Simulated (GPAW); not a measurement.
# HfB (Fm-3m) in GPAW: a series of runs

Aim: see how the results for HfB move with the level of theory and the settings. Levels: LDA, PBEsol. Tasks: equation of state, band structure.

Program: GPAW 26.7.0. These are calculated values, not measurements. Logs are shortened: lines on timing, memory, paths and dates and some standing lists are left out, and cuts for length are marked. The log counts tension as positive stress, the text compression.

## 1. The crystal as given

The structure is cubic, space group Fm-3m (No. 225). Conventional cell: a = 4.620 Å, b = 4.620 Å, c = 4.620 Å, α = 90.00°, β = 90.00°, γ = 90.00°. Hf (site symmetry m-3m) has 6 B at 2.31 Å as nearest neighbours. Around B (site symmetry m-3m) lie 6 Hf at 2.31 Å.

## 2. Equation of state, LDA

The input, run.py:

```python
from ase import Atoms
from ase.eos import EquationOfState
from ase.io import Trajectory
from ase.units import GPa
from gpaw import GPAW, PW

atoms = Atoms(['Hf', 'B'],
              cell=[[0.0, 2.31, 2.31],
                    [2.31, 0.0, 2.31],
                    [2.31, 2.31, 0.0]],
              scaled_positions=[[0.5, 0.5, 0.5],
                                [0.0, 0.0, 0.0]],
              pbc=True)

traj = Trajectory('eos.traj', 'w')
volumes, energies = [], []
for x in [0.94, 0.96, 0.98, 1.0, 1.02, 1.04, 1.06]:
    a = atoms.copy()
    a.set_cell(atoms.cell * x**(1 / 3), scale_atoms=True)
    calc = GPAW(mode=PW(800),
                xc='LDA',
                kpts={'size': (10, 10, 10), 'gamma': True},
                occupations={'name': 'fermi-dirac', 'width': 0.05},
                nbands=17,
                convergence={'density': 1e-05, 'energy': 1e-05},
                maxiter=150,
                txt=f'eos-{x:.2f}.txt')
    a.calc = calc
    energies.append(a.get_potential_energy(force_consistent=True))
    volumes.append(a.get_volume())
    p = -a.get_stress()[:3].mean() / GPa
    calc.write(f'eos-{x:.2f}.gpw')
    traj.write(a)
    print(f'{x:.2f} {volumes[-1]:10.4f} A^3 {energies[-1]:14.6f} eV {p:9.3f} GPa', flush=True)

v0, e0, B = EquationOfState(volumes, energies, eos='birchmurnaghan').fit()
print(f'V0 = {v0:.4f} A^3, E0 = {e0:.6f} eV, B0 = {B / GPa:.2f} GPa')
```

Potentials or basis: the program's PAW data sets (release 1.2.1) made for this functional, pw.

Run with:

```
OMP_NUM_THREADS=1 python run.py
```

The program printed:

```text
__  _  _
 | _ |_)|_||  |
 |__||  | ||/\| - 26.7.0

Input parameters:
  mode=PW(ecut=800.0),
  convergence={'density': 1e-05, 'energy': 1e-05},
  kpts=MonkhorstPack(size=(10, 10, 10), gamma=True),
  maxiter=150,
  nbands=17,
  occupations=Occupations(name='fermi-dirac', width=0.05),
  xc=XC(name='LDA')

Diagonalizing LCAO Hamiltonian
Converting LCAO to pw mode

              Hf

       B

Atoms  # Å, Bohr magnetons
|   | symbol |        x |        y |        z |    initial magnetic moments |
|---|--------|----------|----------|----------|-----------------------------|
| 0 |     Hf | 2.262844 | 2.262844 | 2.262844 | ( 0.0000,  0.0000,  0.0000) |
| 1 |      B | 0.000000 | 0.000000 | 0.000000 | ( 0.0000,  0.0000,  0.0000) |

Unit cell  # Å
| periodic |        x |        y |        z |  lengths |    angles |
|----------|----------|----------|----------|----------|-----------|
|      yes | 0.000000 | 2.262844 | 2.262844 | 3.200145 | 60.000000 |
|      yes | 2.262844 | 0.000000 | 2.262844 | 3.200145 | 60.000000 |
|      yes | 2.262844 | 2.262844 | 0.000000 | 3.200145 | 60.000000 |

Number of symmetries: 48
Symmetry operations  # r_c * U_cc + t_c -> r_c
|    | kind |            matrix            |
|----|------|------------------------------|
|  0 |  σ   |  1, 0, 0,  1, 0,-1,  1,-1, 0 |
|  1 |  C2  |  1, 0, 0,  1,-1, 0,  1, 0,-1 |
|  2 |  E   |  1, 0, 0,  0, 1, 0,  0, 0, 1 |
|  3 |  σ   |  1, 0, 0,  0, 0, 1,  0, 1, 0 |
|  4 |  C4  |  1, 0,-1,  1, 0, 0,  1,-1, 0 |
|  5 |  S6  |  1, 0,-1,  1,-1, 0,  1, 0, 0 |
|  6 |  σ   |  1, 0,-1,  0, 1,-1,  0, 0,-1 |
|  7 |  C3  |  1, 0,-1,  0, 0,-1,  0, 1,-1 |
|  8 |  S6  |  1,-1, 0,  1, 0, 0,  1, 0,-1 |
|  9 |  C4  |  1,-1, 0,  1, 0,-1,  1, 0, 0 |
| 10 |  C3  |  1,-1, 0,  0,-1, 1,  0,-1, 0 |
| 11 |  σ   |  1,-1, 0,  0,-1, 0,  0,-1, 1 |
| 12 |  σ   |  0, 1, 0,  1, 0, 0,  0, 0, 1 |
| 13 |  C4  |  0, 1, 0,  0, 1,-1, -1, 1, 0 |
| 14 |  C3  |  0, 1, 0,  0, 0, 1,  1, 0, 0 |
| 15 |  S6  |  0, 1, 0, -1, 1, 0,  0, 1,-1 |
| 16 |  C2  |  0, 1,-1,  1, 0,-1,  0, 0,-1 |
| 17 |  σ   |  0, 1,-1,  0, 1, 0, -1, 1, 0 |
| 18 |  S4  |  0, 1,-1,  0, 0,-1,  1, 0,-1 |
| 19 |  C4  |  0, 1,-1, -1, 1, 0,  0, 1, 0 |
| 20 |  C3  |  0, 0, 1,  1, 0, 0,  0, 1, 0 |
| 21 |  σ   |  0, 0, 1,  0, 1, 0,  1, 0, 0 |
| 22 |  S6  |  0, 0, 1,  0,-1, 1, -1, 0, 1 |
| 23 |  C4  |  0, 0, 1, -1, 0, 1,  0,-1, 1 |
| 24 |  S4  |  0, 0,-1,  1, 0,-1,  0, 1,-1 |
| 25 |  C3  |  0, 0,-1,  0, 1,-1,  1, 0,-1 |
| 26 |  C2  |  0, 0,-1,  0,-1, 0, -1, 0, 0 |
| 27 |  S6  |  0, 0,-1, -1, 0, 0,  0,-1, 0 |
| 28 |  S4  |  0,-1, 1,  1,-1, 0,  0,-1, 0 |
| 29 |  C4  |  0,-1, 1,  0, 0, 1, -1, 0, 1 |
| 30 |  C2  |  0,-1, 1,  0,-1, 0,  1,-1, 0 |
| 31 |  σ   |  0,-1, 1, -1, 0, 1,  0, 0, 1 |
| 32 |  C3  |  0,-1, 0,  1,-1, 0,  0,-1, 1 |
| 33 |  S6  |  0,-1, 0,  0, 0,-1, -1, 0, 0 |
| 34 |  S4  |  0,-1, 0,  0,-1, 1,  1,-1, 0 |
| 35 |  C2  |  0,-1, 0, -1, 0, 0,  0, 0,-1 |
| 36 |  C2  | -1, 1, 0,  0, 1, 0,  0, 1,-1 |
| 37 |  S6  | -1, 1, 0,  0, 1,-1,  0, 1, 0 |
| 38 |  S4  | -1, 1, 0, -1, 0, 1, -1, 0, 0 |
| 39 |  C3  | -1, 1, 0, -1, 0, 0, -1, 0, 1 |
| 40 |  S6  | -1, 0, 1,  0, 0, 1,  0,-1, 1 |
| 41 |  C2  | -1, 0, 1,  0,-1, 1,  0, 0, 1 |
| 42 |  C3  | -1, 0, 1, -1, 1, 0, -1, 0, 0 |
| 43 |  S4  | -1, 0, 1, -1, 0, 0, -1, 1, 0 |
| 44 |  C2  | -1, 0, 0,  0, 0,-1,  0,-1, 0 |
| 45 |  i   | -1, 0, 0,  0,-1, 0,  0, 0,-1 |
| 46 |  σ   | -1, 0, 0, -1, 1, 0, -1, 0, 1 |
| 47 |  C2  | -1, 0, 0, -1, 0, 1, -1, 1, 0 |

BZ-sampling:
  Number of BZ points: 1000
  Number of IBZ points: 47

  Monkhorst-Pack size: [10, 10, 10]
  Monkhorst-Pack shift: [0.05, 0.05, 0.05]

K-points  # in reciprocal-cell coordinates
|     |                                coordinates |     weight |
|-----|--------------------------------------------|------------|
|   0 | (  0.00000000,   0.00000000,   0.00000000) | 0.00100000 |
|   1 | (  0.10000000,   0.10000000,   0.00000000) | 0.00600000 |
|   2 | (  0.10000000,   0.10000000,   0.10000000) | 0.00800000 |
|   3 | (  0.20000000,   0.10000000,   0.10000000) | 0.01200000 |
|   4 | (  0.20000000,   0.20000000,   0.00000000) | 0.00600000 |
|   5 | (  0.20000000,   0.20000000,   0.10000000) | 0.02400000 |
|   6 | (  0.20000000,   0.20000000,   0.20000000) | 0.00800000 |
|   7 | (  0.30000000,   0.20000000,   0.10000000) | 0.02400000 |
|   8 | (  0.30000000,   0.20000000,   0.20000000) | 0.02400000 |
|   9 | (  0.30000000,   0.30000000,   0.00000000) | 0.00600000 |
| ... |                                            |            |
|  46 | (  0.50000000,   0.50000000,   0.50000000) | 0.00400000 |

Plane wave coefficients: 1243
Cutoff: 800.0 eV

Spin-components: 1 (collinear spins)
Bands:           17
Projectors:      11
Spin-degeneracy: 2
Datatype:        complex128

Parallelization:
  kpt:    1
  domain: 1
  band:   1

Density:
  Valence electrons: 15.0
  Components: 1
  Grid points: [21 21 21]
  Charge: 0.0  # |e|

Potential:
  Grid points: [21 21 21]

species:
  Hf:
    name:    Hafnium
    Z:       72.0
    valence: 12
    core:    60
    charge:  0.0  # [|e|]
    compensation charges:
      type: gauss
      rc: 0.41  # [Å]
      lmax: 2
    cutoffs:
      filter: 2.36  # [Å]
      core: 4.02  # [Å]
    projectors
    | kind |    occ | energy [eV] | rcut [Å] |
    |------|--------|-------------|----------|
    |   5s |  2.000 |     -66.988 |    1.397 |
    |   6s |  2.000 |      -5.250 |    1.397 |
    |   5p |  6.000 |     -35.740 |    1.307 |
    |   6p |  0.000 |      -1.470 |    1.307 |
    |   5d |  2.000 |      -2.880 |    1.334 |
    |    d |        |      24.331 |    1.334 |

    Using partial waves for Hf as LCAO basis

  B:
    name:    Boron
    Z:       5.0
    valence: 3
    core:    2
    charge:  0.0  # [|e|]
    compensation charges:
      type: gauss
      rc: 0.20  # [Å]
      lmax: 2
    cutoffs:
      filter: 1.14  # [Å]
      core: 1.42  # [Å]
    projectors
    | kind |    occ | energy [eV] | rcut [Å] |
    |------|--------|-------------|----------|
    |   2s |  2.000 |      -9.383 |    0.635 |
    |   2p |  1.000 |      -3.714 |    0.635 |
    |    s |        |      17.828 |    0.635 |
    |    p |        |      23.498 |    0.635 |
    |    d |        |       0.000 |    0.635 |

    Using partial waves for B as LCAO basis

Reference energy: -410303.942772  # eV

eigensolver:
  PPCG
  Converge bands: occupied
  niter=2

density mixing:
  MSR1-Mixer
  Pratt-step length: 0.05
  Maximum mixing coefficient: 0.75
  Old densities: 10
  SVD Regularization: 0.005
  Good broyden scale: 1.0
  Trust region scale: 1.0
  Backstep threshold: 4.0
  History deletion threshold: 6.0
  Fourier metric: weight=20.0, sigma=0.015

occupation numbers:
  Fermi-Dirac:
    width: 0.0500  # eV

poisson solver:
  ecut: 6400.0  # eV

xc functional:
  name: None

convergence criteria:
[... 6 lines left out ...]
|iter     | |      energy | eigst |  dens |
|---------|-|-------------|-------|-------|
|iter:   1| |  -17.108740 | -0.25 |       |
|iter:   2| |  -16.896426 | -2.62 | -0.97 |
|iter:   3| |  -16.212317 | -1.60 | -1.02 |
|iter:   4| |  -16.225911 | -3.61 | -1.89 |
|iter:   5| |  -16.231307 | -4.21 | -2.17 |
|iter:   6| |  -16.231302 | -6.52 | -3.46 |
|iter:   7| |  -16.231301c| -7.77c| -4.01 |
|iter:   8| |  -16.231301c| -7.80c| -4.68 |
|iter:   9| |  -16.231301c| -8.94c| -6.09c|

Converged in 9 steps
Energy contributions relative to reference atoms: (reference = -410303.942772)

Energy contributions:
  Kinetic:          45.111791
  Coulomb:         -38.739839
  Zero:             -0.504373
  External:          0.000000
  Xc:              -22.094994
  Entropy:          -0.007770
  Spinorbit:         0.000000
  ----------------------------
  Free energy:     -16.235186
  Extrapolated:    -16.231301

dipole moment: (-6.976403, -6.976403, -6.976403)  # |e|*Ang

Fermi level: 10.833
Eigenvalues  # (at kpt = [0.000, 0.000, 0.000])
| band index |      eig [eV] | occ [0-2] |
|------------|---------------|-----------|
|          0 |       -48.441 |     2.000 |
|          1 |       -17.166 |     2.000 |
|          2 |       -17.166 |     2.000 |
|          3 |       -17.166 |     2.000 |
|          4 |         1.231 |     2.000 |
|          5 |        13.025 |     0.000 |
|          6 |        13.025 |     0.000 |
|          7 |        13.025 |     0.000 |
|          8 |        15.030 |     0.000 |
|          9 |        15.030 |     0.000 |
|         10 |        15.030 |     0.000 |
|         11 |        15.256 |     0.000 |
|         12 |        15.256 |     0.000 |
|        ... |               |           |
|         16 |        37.854 |     0.000 |

No gap
No difference between direct/indirect transitions

Stress tensor  # eV/Ang^3
|         x |         y |         z |
|-----------|-----------|-----------|
| -0.237447 | -0.000000 | -0.000000 |
| -0.000000 | -0.237447 | -0.000000 |
| -0.000000 | -0.000000 | -0.237447 |

# Writing to eos-0.94.gpw (mode='')
```

It took 2.3 min on 1 thread of Intel Xeon Platinum 8375C at 2.90GHz (Ice Lake), shared host; peak memory 0.26 GiB.

Results:

* Equilibrium volume: 13.46 Å³/atom (rough: see the caveat)
* Bulk modulus: 190 GPa (rough)

Energy against volume, from the lowest point:
```tsv
volume (Å³/atom)	energy (meV/atom)
11.587	190.73
11.833	137.16
12.080	93.38
12.326	58.52
12.573	31.80
12.819	12.51
13.066	0.00
```

Caveat: the minimum lies near or beyond the end of the volumes run.

(Part 1 of 2 ends here.)
